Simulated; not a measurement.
# The first electron to leave Bh³²⁺

Bh³²⁺ stands in [Xe] 4f14 5d(3/2: 4, 5/2: 3). From which sub-shell is an electron easiest to take? Each removal is a run of its own. The parent's configuration is the lowest that an earlier search found at this level.

The numbers are computed with a radial shooting solver on a logarithmic mesh, Libxc functionals (Dirac Kohn-Sham, BLYP, spin-unpolarised, spherical densities, finite nucleus), except any that are marked as measured or tabulated.

2 further runs of the same task are left out: 2 set aside as unsound or not needed.

## (1) Starting point

```
element            : bohrium (Z = 107)
charge             : +32
electrons          : 75
configuration      : [Xe] 4f14 5d(3/2: 4, 5/2: 3)
nuclear rms radius : 5.9733 fm
```

In the logs a row gives level, spin channel, occupation and eigenvalue; Etot, Ekin, Encl (electron-nucleus), Eh (Hartree) and Exc are energies, all in hartree; err is the last residual, it the number of iterations.

A shell typed twice in an input gives the lower j, then the higher j.

## (2) The parent, Bh³²⁺

From an earlier run at this level the parent has E = -41354.358552 hartree and these outer levels (eV):

```tsv
level	occupation	energy (eV)
4d5/2	6	-2173.9
4f5/2	6	-1731.6
4f7/2	8	-1703.1
5s1/2	2	-1480.6
5p1/2	2	-1383.7
5p3/2	4	-1206.4
5d3/2	4	-1059.2
5d5/2	3	-1029.7
```

## (3) Remove 5d5/2: [Xe] 4f14 5d(3/2: 4, 5/2: 2)

Input:

```text
Z 107
configuration [Xe] 4f14 5d4 5d2
relativity Dirac
functional b88,lyp
spin unpolarised
j_filling energy
nucleus finite rms 5.9733 fm
c 137.035999084
```

Log:

```text
1s1/2   1   2.0000       -6257.36077529
2s1/2   1   2.0000       -1273.33185179
2p1/2   1   2.0000       -1238.82508174
2p3/2   1   4.0000        -930.41948066
3s1/2   1   2.0000        -363.58977642
3p1/2   1   2.0000        -347.03114198
3p3/2   1   4.0000        -273.11307762
3d3/2   1   4.0000        -247.18662865
3d5/2   1   6.0000        -233.83495570
4s1/2   1   2.0000        -126.49737599
4p1/2   1   2.0000        -118.54942533
4p3/2   1   4.0000         -97.60112103
4d3/2   1   4.0000         -85.17811897
4d5/2   1   6.0000         -81.60297089
4f5/2   1   6.0000         -65.35819086
4f7/2   1   8.0000         -64.30977127
5s1/2   1   2.0000         -55.95707162
5p1/2   1   2.0000         -52.39070981
5p3/2   1   4.0000         -45.80436256
5d3/2   1   4.0000         -40.37352545
5d5/2   1   2.0000         -39.27087920
Etot -41315.80388471208
Ekin 56385.81251288553
Encl -109177.3442493046
Eh 12075.393411850042
Exc -599.6655601430483
err 1.6459972564609555e-08
it 14
```

E − E(parent) = 1049.1 eV.

## (4) Remove 5d3/2: [Xe] 4f14 5d(3/2: 3, 5/2: 3)

Settings, as their differences from step 3:

```diff
@@ -1,3 +1,3 @@
 Z 107
-configuration [Xe] 4f14 5d4 5d2
+configuration [Xe] 4f14 5d3 5d3
 relativity Dirac
```

Log:

```text
1s1/2   1   2.0000       -6257.42937815
2s1/2   1   2.0000       -1273.38911085
2p1/2   1   2.0000       -1238.88638087
2p3/2   1   4.0000        -930.47601373
3s1/2   1   2.0000        -363.63349337
3p1/2   1   2.0000        -347.07561214
3p3/2   1   4.0000        -273.15606402
3d3/2   1   4.0000        -247.23013629
3d5/2   1   6.0000        -233.87779800
4s1/2   1   2.0000        -126.53471292
4p1/2   1   2.0000        -118.58697928
4p3/2   1   4.0000         -97.63725222
4d3/2   1   4.0000         -85.21437054
4d5/2   1   6.0000         -81.63872292
4f5/2   1   6.0000         -65.39415531
4f7/2   1   8.0000         -64.34553741
5s1/2   1   2.0000         -55.98204289
5p1/2   1   2.0000         -52.41534256
5p3/2   1   4.0000         -45.82509272
5d3/2   1   3.0000         -40.39337975
5d5/2   1   3.0000         -39.28982170
Etot -41314.70078244844
Ekin 56382.41156638309
Encl -109170.0550057631
Eh 12072.532185855536
Exc -599.5895289239603
err 1.649614837951947e-08
it 14
```

E − E(parent) = 1079.1 eV.

## (5) Remove 5p3/2: [Kr] 4d10 4f14 5s2 5p(1/2: 2, 3/2: 3) 5d(3/2: 4, 5/2: 3)

Settings, as their differences from step 4:

```diff
@@ -1,3 +1,3 @@
 Z 107
-configuration [Xe] 4f14 5d3 5d3
+configuration [Kr] 4d10 4f14 5s2 5p2 5p3 5d4 5d3
 relativity Dirac
```

Log:

```text
1s1/2   1   2.0000       -6257.54097565
2s1/2   1   2.0000       -1273.41881048
2p1/2   1   2.0000       -1238.93214328
2p3/2   1   4.0000        -930.50319996
3s1/2   1   2.0000        -363.66233962
3p1/2   1   2.0000        -347.10517414
3p3/2   1   4.0000        -273.18629024
3d3/2   1   4.0000        -247.25334601
3d5/2   1   6.0000        -233.90181389
4s1/2   1   2.0000        -126.56965083
4p1/2   1   2.0000        -118.62216989
4p3/2   1   4.0000         -97.67239133
4d3/2   1   4.0000         -85.24808671
4d5/2   1   6.0000         -81.67241532
4f5/2   1   6.0000         -65.42834882
4f7/2   1   8.0000         -64.37981318
5s1/2   1   2.0000         -56.00786466
5p1/2   1   2.0000         -52.44088805
5p3/2   1   3.0000         -45.84653799
5d3/2   1   4.0000         -40.41363006
5d5/2   1   3.0000         -39.30920001
Etot -41309.26847157714
Ekin 56376.305968945104
Encl -109156.24560496327
Eh 12070.134300557136
Exc -599.4631361161103
err 1.6675051907195678e-08
it 14
```

E − E(parent) = 1227.0 eV.

## (6) Remove 5p1/2: [Kr] 4d10 4f14 5s2 5p(1/2: 1, 3/2: 4) 5d(3/2: 4, 5/2: 3)

Input:

```text
Z 107
configuration [Kr] 4d10 4f14 5s2 5p1 5p4 5d4 5d3
relativity Dirac
functional b88,lyp
spin unpolarised
j_filling energy
nucleus finite rms 5.9733 fm
c 137.035999084
```

Log:

```text
1s1/2   1   2.0000       -6257.86310334
2s1/2   1   2.0000       -1273.64634427
2p1/2   1   2.0000       -1239.16918156
2p3/2   1   4.0000        -930.72230201
3s1/2   1   2.0000        -363.85819074
3p1/2   1   2.0000        -347.30370815
3p3/2   1   4.0000        -273.37751890
3d3/2   1   4.0000        -247.44674344
3d5/2   1   6.0000        -234.09360854
4s1/2   1   2.0000        -126.73968172
4p1/2   1   2.0000        -118.79282621
4p3/2   1   4.0000         -97.83458428
4d3/2   1   4.0000         -85.41070514
4d5/2   1   6.0000         -81.83250016
4f5/2   1   6.0000         -65.59129019
4f7/2   1   8.0000         -64.54167086
5s1/2   1   2.0000         -56.10720179
5p1/2   1   1.0000         -52.53852555
5p3/2   1   4.0000         -45.92611675
5d3/2   1   4.0000         -40.48913149
5d5/2   1   3.0000         -39.38081550
Etot -41302.665084731416
Ekin 56347.986547730165
Encl -109109.25724101541
Eh 12057.738562655868
Exc -599.1329541020386
err 1.6896030917291287e-08
it 14
```

E − E(parent) = 1406.7 eV.

## (7) Results

```tsv
case	final configuration	Δ-SCF (eV)	−ε of the level emptied (eV)
remove 5d5/2	[Xe] 4f14 5d(3/2: 4, 5/2: 2)	1049.1	1029.7
remove 5d3/2	[Xe] 4f14 5d(3/2: 3, 5/2: 3)	1079.1	1059.2
remove 5p3/2	[Kr] 4d10 4f14 5s2 5p(1/2: 2, 3/2: 3) 5d(3/2: 4, 5/2: 3)	1227.0	1206.4
remove 5p1/2	[Kr] 4d10 4f14 5s2 5p(1/2: 1, 3/2: 4) 5d(3/2: 4, 5/2: 3)	1406.7	1383.7
```

**Reading.** Removal from 5d5/2 costs least (1049.1 eV), ahead of 5d3/2 (1079.1 eV). 5d5/2 is also the highest occupied level of the parent. NIST lists 1049 eV (theoretical), between the same two configurations. Spin polarisation and multiplet splitting are left out, so open shells lie too high by an amount that depends on their filling.

Run times: 5 timed runs behind this needed 0.1 to 0.11 s of wall time each (median 0.11 s), on one thread (processor not recorded).
